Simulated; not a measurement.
**AlNi2: pulling the crystal apart**

This session takes AlNi2 and sets out to open the crystal across a (0 0 1) plane.

Method: DFT r2SCAN, scalar-relativistic, plane waves, PAW.

2 further runs of the same task are left out: 2 set aside as unsound or not needed. Runs told in other sessions of the task aren't counted.

### Step 1. The structure to begin with

The structure is trigonal, space group P-3m1 (No. 164). Conventional cell: a = 3.979 Å, b = 3.979 Å, c = 4.909 Å, α = 90.00°, β = 90.00°, γ = 120.00°. Al (site symmetry 3m) is surrounded by 8 Ni at 2.38 to 2.48 Å. Ni (site symmetry 3m) has 5 Al at 2.38 to 2.48 Å and 3 Ni at 2.47 Å in its first shell of neighbours. Ni (site symmetry -3m) is surrounded by 8 Ni at 2.45 to 2.47 Å and 6 Al at 2.76 Å. Ni (site symmetry -3m) is surrounded by 8 Ni at 2.45 to 2.77 Å and 6 Al at 2.48 Å.

Structure file:

```cif
data_structure
_symmetry_space_group_name_H-M 'P 1'
_symmetry_Int_Tables_number 1
_cell_length_a 3.9787
_cell_length_b 3.9787
_cell_length_c 9.8187
_cell_angle_alpha 90.000
_cell_angle_beta 90.000
_cell_angle_gamma 60.000
_cell_volume 134.60
loop_
_atom_site_label
_atom_site_type_symbol
_atom_site_fract_x
_atom_site_fract_y
_atom_site_fract_z
_atom_site_occupancy
Al1 Al 0.66667 0.66667 0.09497 1
Al2 Al 0.66667 0.66667 0.59497 1
Al3 Al 0.33333 0.33333 0.40503 1
Al4 Al 0.33333 0.33333 0.90503 1
Ni1 Ni 0.66667 0.66667 0.34267 1
Ni2 Ni 0.66667 0.66667 0.84267 1
Ni3 Ni 0.33333 0.33333 0.15733 1
Ni4 Ni 0.33333 0.33333 0.65733 1
Ni5 Ni 0.00000 0.00000 0.25000 1
Ni6 Ni 0.00000 0.00000 0.75000 1
Ni7 Ni 0.00000 0.00000 0.00000 1
Ni8 Ni 0.00000 0.00000 0.50000 1
```

It goes back to an entry of the Materials Project, which need not be the stable form.

It is built from the cell relaxed beforehand with the same method (11.22 Å³/atom).

### Step 2. Zero of energy

The cell is repeated 2 times, 12 atoms in all. Reference values: F = -48929.8156 eV; pressure 0.03 GPa; largest force 0.007 eV/Å; gap on the mesh none (metal). It was computed beforehand with the settings of the runs below.

### Step 3. Setting up pulling the crystal apart

The cut lies on the cell's a–b face, a (0 0 1) plane of area 13.71 Å², between layers 0.93 Å apart (Ni below, Al above); the cell is 9.8 Å thick. Vector c is lengthened by d along the normal with the atoms' Cartesian places fixed: one unrelaxed cut per cell.

### Step 4. d = 1.00 Å

input.yaml reads:

```yaml
crystal:
  lattice:
    - [-1.9893330415, -3.4456259011, 0.0]
    - [1.9893330415, -3.4456259011, 0.0]
    - [0.0, 0.0, 10.8186620913]
  atoms:
    - { symbol: Al, position: [0.6666666667, 0.6666666667, 0.0430795692] }
    - { symbol: Al, position: [0.6666666667, 0.6666666667, 0.4968631336] }
    - { symbol: Al, position: [0.3333333333, 0.3333333333, 0.3244851179] }
    - { symbol: Al, position: [0.3333333333, 0.3333333333, 0.7782686823] }
    - { symbol: Ni, position: [0.6666666667, 0.6666666667, 0.2678829982] }
    - { symbol: Ni, position: [0.6666666667, 0.6666666667, 0.7216665625] }
    - { symbol: Ni, position: [0.3333333333, 0.3333333333, 0.099681689] }
    - { symbol: Ni, position: [0.3333333333, 0.3333333333, 0.5534652534] }
    - { symbol: Ni, position: [1.0, 0.0, 0.1837823436] }
    - { symbol: Ni, position: [1.0, 0.0, 0.637565908] }
    - { symbol: Ni, position: [1.0, 0.0, 0.8644576902] }
    - { symbol: Ni, position: [1.0, 0.0, 0.4106741258] }
basis:
  ecutwfc: 500
kpoints:
  mp_grid: { grid: [14, 14, 5] }
hamiltonian:
  xc: r2scan
scf:
  occupations: { method: gaussian, width: 0.15 }
output:
  forces: true
  stress: true
  eigenvalues: true
  write_density: true
  write_potential: true
  elf: true
  volumetric_format: npy
```

Run with:

```console
$ dft run input.yaml --threads 2 --pin off --max-ram 5120MiB --backend cpu --events-out ev --progress --plain --runs-dir out
```

The log of the run:

```text
Warning: RAYON_NUM_THREADS=2 ignored (pool sized by the plan → 2); use --threads N
Engine: dft, x86_64-unknown-linux-gnu
Pseudopotentials: kind: paw
Pseudopotential: Al, paw, valence charge 3, recommended cutoff 500 eV (meta_gga), Al.paw
Pseudopotential: Ni, paw, valence charge 18, recommended cutoff 500 eV (meta_gga), Ni.paw
Functional definition: r2SCAN
  parameter k0 = 0.174
  parameter k1 = 0.065
  parameter a1 = 4.9479
  exchange = r2scan_x(k0 = k0, k1 = k1, a1 = a1)
  correlation = r2scan_c
Crystal: 12 atoms, lattice volume = 148.313 Å³
Basis set: ecut = 500 eV, 3789 PW (Γ), exchange–correlation on 120×120×320 points (64 copies of the dense FFT grid, shifted against one another)
Bands: 94, of which v1, the nominal top of the filled ones, is band 78 counted from 1 (77 counted from 0)
Symmetry: 6 space group operations
Space group: P3m1 (ITA 156), of the structure as read, at distance tolerance 5.3e-5 Å
k-points: 104 of 980 (time reversal used)
Non-local potential: Al, projectors of the file, l = 0: 2, l = 1: 2, l = 2: 1
Non-local potential: Ni, projectors of the file, l = 0: 3, l = 1: 2, l = 2: 3, l = 3: 1
PAW form: soft (Blöchl's): semilocal exchange-correlation on the pseudo side does not see the compensation charge
PAW frozen core: Al, regenerated for the run's functional (the file was generated under x = pbe(κ = 0.804, μ = 0.2195149727645171), c = pbe(β = 0.06672455060314922))
PAW frozen core: Ni, regenerated for the run's functional (the file was generated under x = pbe(κ = 0.804, μ = 0.2195149727645171), c = pbe(β = 0.06672455060314922))
PAW one-centre angular grid: Al, 302 points (default); XC on 160 Gauss nodes
PAW one-centre angular grid: Ni, 590 points (default); XC on 160 Gauss nodes
Initial density: superposition of atomic densities (neutral atoms: chi_scale 0, normalization atom), corrected by the library's trained network
Initial wavefunctions: pseudopotential atomic-orbital guess
Functional: x = r2scan, c = r2scan; τ floored in thin density (d = 2e-4 eV/Å³)
SCF iter   1: F=—  HF=-48927.313605 eV  |F-HF|=—  |Δ(HF+E_count)|=         —  Δρ=3.01e-2  dr2=1.40e0  dr2_τ=3.69e-1  ethr=1.77e-3  ⟨swp⟩=5.0  Hψ=35868  notcnv=0  defer=52
preconditioner: auto → Kerker (q_TF=auto, 2.751 Å⁻¹)  [metal: Δε(μ)=0.003 eV  Ē_g=6.819 eV  σ=0.150 eV  W_gap=0.01  n_scr=50 (ndim 8)  ℏωp=29.2 eV  f_vac=0.000  D(μ)=6.09/eV (n_scr^D=50)]
SCF iter   2: F=—  HF=-48927.882368 eV  |F-HF|=—  |Δ(HF+E_count)|=   5.69e-1  Δρ=4.92e-2  dr2=3.45e0  dr2_τ=1.52e-2  ethr=8.99e-4  ⟨swp⟩=3.0  Hψ=16863  notcnv=0  defer=886  recentre
SCF iter   3: F=—  HF=-48927.754785 eV  |F-HF|=—  |Δ(HF+E_count)|=   1.28e-1  Δρ=2.35e-2  dr2=1.09e0  dr2_τ=4.19e-3  ethr=8.99e-4  ⟨swp⟩=2.3  Hψ=13611  notcnv=0  defer=886
SCF iter   4: F=—  HF=-48927.705987 eV  |F-HF|=—  |Δ(HF+E_count)|=   4.88e-2  Δρ=4.44e-3  dr2=6.61e-2  dr2_τ=1.87e-4  ethr=7.01e-4  ⟨swp⟩=2.0  Hψ=11977  notcnv=0  defer=884
SCF iter   5: F=—  HF=-48927.699533 eV  |F-HF|=—  |Δ(HF+E_count)|=   6.45e-3  Δρ=6.34e-3  dr2=5.47e-2  dr2_τ=2.00e-4  ethr=4.24e-5  ⟨swp⟩=2.3  Hψ=15943  notcnv=0  defer=884
SCF iter   6: F=—  HF=-48927.696618 eV  |F-HF|=—  |Δ(HF+E_count)|=   2.91e-3  Δρ=2.15e-3  dr2=7.00e-3  dr2_τ=4.82e-5  ethr=3.51e-5  ⟨swp⟩=1.3  Hψ=9009  notcnv=0  defer=884
SCF iter   7: F=—  HF=-48927.699631 eV  |F-HF|=—  |Δ(HF+E_count)|=   3.01e-3  Δρ=5.17e-3  dr2=4.94e-2  dr2_τ=1.20e-4  ethr=4.49e-6  ⟨swp⟩=2.0  Hψ=15444  notcnv=0  defer=884  recentre
SCF iter   8: F=—  HF=-48927.698190 eV  |F-HF|=—  |Δ(HF+E_count)|=   1.44e-3  Δρ=2.26e-3  dr2=1.17e-2  dr2_τ=3.75e-5  ethr=4.49e-6  ⟨swp⟩=2.0  Hψ=12533  notcnv=0  defer=884
SCF iter   9: F=—  HF=-48927.697385 eV  |F-HF|=—  |Δ(HF+E_count)|=   8.05e-4  Δρ=4.52e-4  dr2=6.44e-4  dr2_τ=2.38e-6  ethr=4.49e-6  ⟨swp⟩=2.1  Hψ=12231  notcnv=0  defer=884
SCF iter  10: F=—  HF=-48927.697362 eV  |F-HF|=—  |Δ(HF+E_count)|=   2.24e-5  Δρ=6.28e-4  dr2=7.17e-4  dr2_τ=1.92e-6  ethr=4.13e-7  ⟨swp⟩=2.3  Hψ=11980  notcnv=0  defer=884
SCF iter  11: F=—  HF=-48927.697404 eV  |F-HF|=—  |Δ(HF+E_count)|=   4.12e-5  Δρ=4.31e-4  dr2=2.74e-4  dr2_τ=1.27e-6  ethr=4.13e-7  ⟨swp⟩=1.3  Hψ=8938  notcnv=0  defer=884
SCF iter  12: F=—  HF=-48927.697437 eV  |F-HF|=—  |Δ(HF+E_count)|=   3.29e-5  Δρ=1.82e-4  dr2=9.37e-5  dr2_τ=2.85e-7  ethr=1.76e-7  ⟨swp⟩=2.2  Hψ=13887  notcnv=0  defer=884
SCF iter  13: F=—  HF=-48927.697580 eV  |F-HF|=—  |Δ(HF+E_count)|=   1.43e-4  Δρ=7.17e-5  dr2=4.99e-6  dr2_τ=9.91e-8  ethr=6.01e-8  ⟨swp⟩=1.0  Hψ=9067  notcnv=0  defer=884
SCF iter  14: F=—  HF=-48927.697580 eV  |F-HF|=—  |Δ(HF+E_count)|=   4.17e-7  Δρ=6.18e-5  dr2=4.04e-6  dr2_τ=6.43e-8  ethr=3.20e-9  ⟨swp⟩=2.0  Hψ=16281  notcnv=0  defer=884
SCF iter  15: F=—  HF=-48927.697581 eV  |F-HF|=—  |Δ(HF+E_count)|=   6.06e-7  Δρ=5.73e-5  dr2=5.63e-6  dr2_τ=3.27e-8  ethr=2.59e-9  ⟨swp⟩=2.2  Hψ=13000  notcnv=0  defer=884
SCF iter  16: F=—  HF=-48927.697581 eV  |F-HF|=—  |Δ(HF+E_count)|=   2.34e-7  Δρ=4.95e-5  dr2=4.45e-6  dr2_τ=1.32e-8  ethr=2.59e-9  ⟨swp⟩=2.6  Hψ=15365  notcnv=0  defer=884
SCF iter  17: F=—  HF=-48927.697581 eV  |F-HF|=—  |Δ(HF+E_count)|=   1.85e-7  Δρ=1.12e-5  dr2=3.25e-7  dr2_τ=1.95e-9  ethr=2.59e-9  ⟨swp⟩=1.0  Hψ=8894  notcnv=0  defer=884
SCF iter  18: F=—  HF=-48927.697581 eV  |F-HF|=—  |Δ(HF+E_count)|=   1.83e-8  Δρ=9.85e-6  dr2=2.65e-7  dr2_τ=1.41e-9  ethr=2.09e-10  ⟨swp⟩=1.1  Hψ=8918  notcnv=0  defer=884
SCF iter  19: F=—  HF=-48927.697581 eV  |F-HF|=—  |Δ(HF+E_count)|=   2.85e-8  Δρ=1.31e-5  dr2=3.41e-7  dr2_τ=1.31e-9  ethr=1.70e-10  ⟨swp⟩=1.9  Hψ=9793  notcnv=0  defer=884
SCF iter  20: F=—  HF=-48927.697581 eV  |F-HF|=—  |Δ(HF+E_count)|=   3.21e-9  Δρ=8.81e-6  dr2=1.14e-7  dr2_τ=7.25e-10  ethr=1.70e-10  ⟨swp⟩=1.5  Hψ=9108  notcnv=0  defer=884
SCF iter  21: F=-48927.697581 eV  HF=-48927.697581 eV  |F-HF|=1.66e-8  |Δ(HF+E_count)|=  9.02e-10  Δρ=4.05e-6  dr2=3.40e-8  dr2_τ=3.29e-10  ethr=6.41e-11  ⟨swp⟩=14.4  Hψ=81848  notcnv=0
SCF 1 converged in 21 iterations: F = -48927.697581 eV  dr2 = 3.40e-8
SCF converged after 21 iterations
Free energy (F): -48927.697581 eV
Harris-Foulkes:  -48927.697581 eV  (|F-HF|=1.66e-8)
Internal energy: -48927.623896 eV  (E = F + TS)
E sigma→0 (E₀):  -48927.660738 eV
Entropy (-TS):   -0.073685 eV (-6.140 meV/atom)
Fermi energy:    13.733953 eV
--- Per-component energies (eV) ---
  E_band       = -2947.689806
  E_kinetic    = 2372.667950
  E_local      = -36927.477463  (includes V_loc(G=0)·N_el)
  E_nonlocal   = 5187.193019
  E_hartree    = 15981.215051
  E_xc         = -778.197376
  E_vxc        = -1064.409120  (∫ρ·V_xc dr)
  E_paw        = -15075.735504  (= ΣΔE_a)
  E_vpaw       = -4554.364516  (= ΣTr[D̂ρ^β])
  E_aug_tail   = 0.001847  (compensation charges beyond the density's cutoff)
  E_vtau       = 76.271030  (kinetic-family band-sum trace: ∫τ·v_τ [+ j·A + Jᵃ·Aᵃ] dr)
  E_ewald      = -19684.650438
  E_core_change = -2.640981  (= ΣΔE_core)
  E_smearing   = -0.073685  (= −TS)
  E_closure    = 0.000000  (closes the sum)
  Σ components = -48927.697581   (vs F -48927.697581, Δ=0.00e0)
--- Forces (eV/Å), atoms counted from 1 ---
  atom   1  Al    -0.00000000    -0.00000000    -0.95147406
  atom   2  Al     0.00000000    -0.00000000     0.13751405
  atom   3  Al    -0.00000000     0.00000000    -0.18660586
  atom   4  Al     0.00000000     0.00000000     0.64754928
  atom   5  Ni     0.00000000     0.00000000    -0.02278070
  atom   6  Ni    -0.00000000     0.00000000     0.32446245
  atom   7  Ni     0.00000000     0.00000000    -0.01571722
  atom   8  Ni     0.00000000    -0.00000000    -0.06591104
  atom   9  Ni    -0.00000000     0.00000000    -0.84188818
  atom  10  Ni     0.00000000     0.00000000     0.34929847
  atom  11  Ni     0.00000000     0.00000000     0.66586325
  atom  12  Ni     0.00000000     0.00000000    -0.04030254
  max |Σ_I F_I| component: 7.90e-6 eV/Å
--- Stress (GPa, compression-positive) ---
       -3.335635       0.000000      -0.000000
        0.000000      -3.335635       0.000000
       -0.000000       0.000000     -10.492154
  P = ⅓ Tr σ = -5.7211 GPa (-57.211 kbar)
--- Band table (eV; the first three rows and the last of 104) ---
  k-point 0: bands = ["-93.1789", "-93.0312", "-92.9915", "-92.8571", "-92.7678", "-92.7352", "-92.7127", "-92.5473", "-52.1152", "-52.1152", "-52.1010", "-52.0003", "-51.9553", "-51.9553", "-51.9547", "-51.9198", "-51.9198", "-51.8197", "-51.8197", "-51.7547", "-51.7470", "-51.7099", "-51.7099", "-51.6618", "-51.6564", "-51.6564", "-51.6265", "-51.6265", "-51.5947", "-51.5237", "-51.4657", "-51.4657", "2.9063", "4.5010", "5.0254", "7.9097", "8.5445", "9.7337", "9.7337", "9.9828", "10.0310", "10.0310", "10.1740", "10.1740", "10.6478", "10.6478", "10.8441", "10.8668", "10.8668", "10.9942", "10.9942", "11.1974", "11.1974", "11.2627", "11.5727", "11.5727", "11.9086", "12.1516", "12.1516", "12.2371", "12.2529", "12.2529", "12.3448", "12.5491", "12.5491", "12.6050", "12.7095", "12.7095", "12.9904", "12.9904", "13.0154", "13.0154", "13.0923", "13.0923", "13.2186", "13.2186", "13.9509", "16.5999", "17.2186", "17.2186", "17.8146", "17.8146", "18.0345", "18.6087", "18.6087", "18.6812", "18.6812", "19.0186", "19.0186", "19.1322", "19.8936", "19.9304", "19.9304", "20.0568"]
  k-point 1: bands = ["-93.1789", "-93.0312", "-92.9915", "-92.8571", "-92.7678", "-92.7352", "-92.7127", "-92.5473", "-52.1152", "-52.1152", "-52.1010", "-52.0003", "-51.9553", "-51.9553", "-51.9548", "-51.9198", "-51.9198", "-51.8197", "-51.8197", "-51.7547", "-51.7470", "-51.7099", "-51.7099", "-51.6618", "-51.6564", "-51.6564", "-51.6265", "-51.6265", "-51.5947", "-51.5237", "-51.4657", "-51.4657", "2.9234", "4.3033", "5.3308", "7.4545", "8.9419", "9.7341", "9.7341", "9.9464", "10.0290", "10.0290", "10.1781", "10.1781", "10.6356", "10.6356", "10.8245", "10.8691", "10.8691", "11.0052", "11.0052", "11.1966", "11.1966", "11.2560", "11.5750", "11.5750", "11.9492", "12.1436", "12.1436", "12.2401", "12.2454", "12.2454", "12.3362", "12.5658", "12.5658", "12.6136", "12.6994", "12.6994", "12.9900", "12.9900", "13.0250", "13.0250", "13.0911", "13.0911", "13.2144", "13.2144", "14.0428", "15.9849", "17.2361", "17.2361", "17.8174", "17.8174", "18.5087", "18.5087", "18.6078", "18.6078", "18.6435", "19.1515", "19.1515", "19.2367", "19.8351", "20.1432", "20.1432", "20.1825"]
  k-point 2: bands = ["-93.1789", "-93.0312", "-92.9915", "-92.8571", "-92.7678", "-92.7352", "-92.7127", "-92.5473", "-52.1152", "-52.1152", "-52.1010", "-52.0003", "-51.9553", "-51.9553", "-51.9547", "-51.9198", "-51.9198", "-51.8197", "-51.8197", "-51.7547", "-51.7470", "-51.7099", "-51.7099", "-51.6618", "-51.6564", "-51.6564", "-51.6265", "-51.6265", "-51.5947", "-51.5237", "-51.4657", "-51.4657", "2.9539", "4.1096", "5.8080", "6.8634", "9.3835", "9.7349", "9.7349", "9.8328", "10.0260", "10.0260", "10.1846", "10.1846", "10.6172", "10.6172", "10.7924", "10.8720", "10.8720", "11.0227", "11.0227", "11.1950", "11.1950", "11.2421", "11.5788", "11.5788", "12.0350", "12.1309", "12.1309", "12.2333", "12.2338", "12.2338", "12.3184", "12.5986", "12.5986", "12.6259", "12.6765", "12.6765", "12.9894", "12.9894", "13.0427", "13.0427", "13.0875", "13.0875", "13.2070", "13.2070", "14.3203", "15.1916", "17.2672", "17.2672", "17.8202", "17.8202", "18.4069", "18.4069", "18.4912", "18.4912", "18.9542", "19.3710", "19.3710", "19.7753", "19.8872", "20.1832", "20.1832", "20.4100"]
  k-point 103: bands = ["-93.1789", "-93.0308", "-92.9912", "-92.8560", "-92.7692", "-92.7301", "-92.7181", "-92.5473", "-52.1163", "-52.1161", "-52.1020", "-52.0020", "-51.9585", "-51.9566", "-51.9533", "-51.9229", "-51.9170", "-51.8242", "-51.8213", "-51.7570", "-51.7377", "-51.7186", "-51.7032", "-51.6566", "-51.6565", "-51.6544", "-51.6433", "-51.6206", "-51.5848", "-51.5238", "-51.4658", "-51.4657", "6.4995", "6.7877", "7.4943", "7.7823", "7.8120", "8.6509", "8.9333", "9.0135", "9.3883", "9.6254", "9.8181", "10.2705", "10.7728", "10.8748", "10.9403", "11.0138", "11.0425", "11.1052", "11.3021", "11.3324", "11.3883", "11.4482", "11.4758", "11.5396", "11.5916", "11.7224", "11.7759", "11.8452", "11.8833", "11.9427", "11.9724", "12.0437", "12.1969", "12.3045", "12.4749", "12.5102", "12.7641", "12.8291", "12.8815", "12.9246", "13.0261", "13.0755", "13.1107", "13.1466", "13.2212", "13.3549", "13.6195", "13.7721", "13.9353", "14.1147", "14.2448", "14.6878", "16.8924", "17.2752", "17.7232", "18.9133", "19.2489", "19.9421", "21.2445", "22.2735", "22.5533", "22.7135"]
```

Wall time 80 s (2 threads of AMD EPYC 9R45 (Zen 5), shared host); peak memory 1.6 GiB.

Density in a lattice plane of the grid's cell (edges 3.98 and 10.82 Å, at 0.333 of the third edge), which holds Al and Ni.

Values in e/Å³, 12 rows by 6 columns:
```
 0.13  0.10  0.09  0.10  0.13  0.16
 0.23  0.19  0.10  0.19  0.22  0.24
 0.27  0.19  0.07  0.19  0.27  0.29
 0.25  0.25  0.31  0.25  0.25  0.33
 0.26  1.84 21.34  1.55  0.26  0.26
 0.26  0.80  5.13  0.72  0.26  0.26
 0.26  0.24  0.23  0.24  0.26  0.33
 0.26  0.17  0.07  0.17  0.26  0.27
 0.26  0.24  0.22  0.24  0.27  0.33
 0.25  0.46  1.73  0.44  0.25  0.30
 0.26  2.66 38.09  2.16  0.26  0.21
 0.15  0.18  0.23  0.17  0.15  0.15
```
Columns run along the first of these edges and rows up along the second, over one cell in 6 and 12 even steps from the bottom left corner. Atoms in the plane (fractional): Al at (0.33, 0.32), Al at (0.33, 0.78), Ni at (0.33, 0.10), Ni at (0.33, 0.55).

ELF in the same plane.

Ten even steps from '0' (0.02) to '9' (0.61):
```
44323444
35555422
58438632
77004855
67004743
57667633
45434533
42452444
53794477
73443677
66445655
57657644
76003755
66003744
57657633
45444533
42452444
63794477
83453688
74213788
```
Columns run along the first of these edges and rows up along the second, over one cell in 8 and 20 even steps from the bottom left corner. Atoms in the plane (fractional): Al at (0.33, 0.32), Al at (0.33, 0.78), Ni at (0.33, 0.10), Ni at (0.33, 0.55).

Both are smooth fields of the valence electrons: close to the nuclei they are not physical.

Maxima of ELF outside the ion cores: 0.65 on the Al–Ni line, 1.0 Å from Al; 0.65 beside Al, off the lines to its neighbours, 1.0 Å from Al; 0.52 in the shell around Al, 1.1 Å from Al.

[end of part 1 of 2]
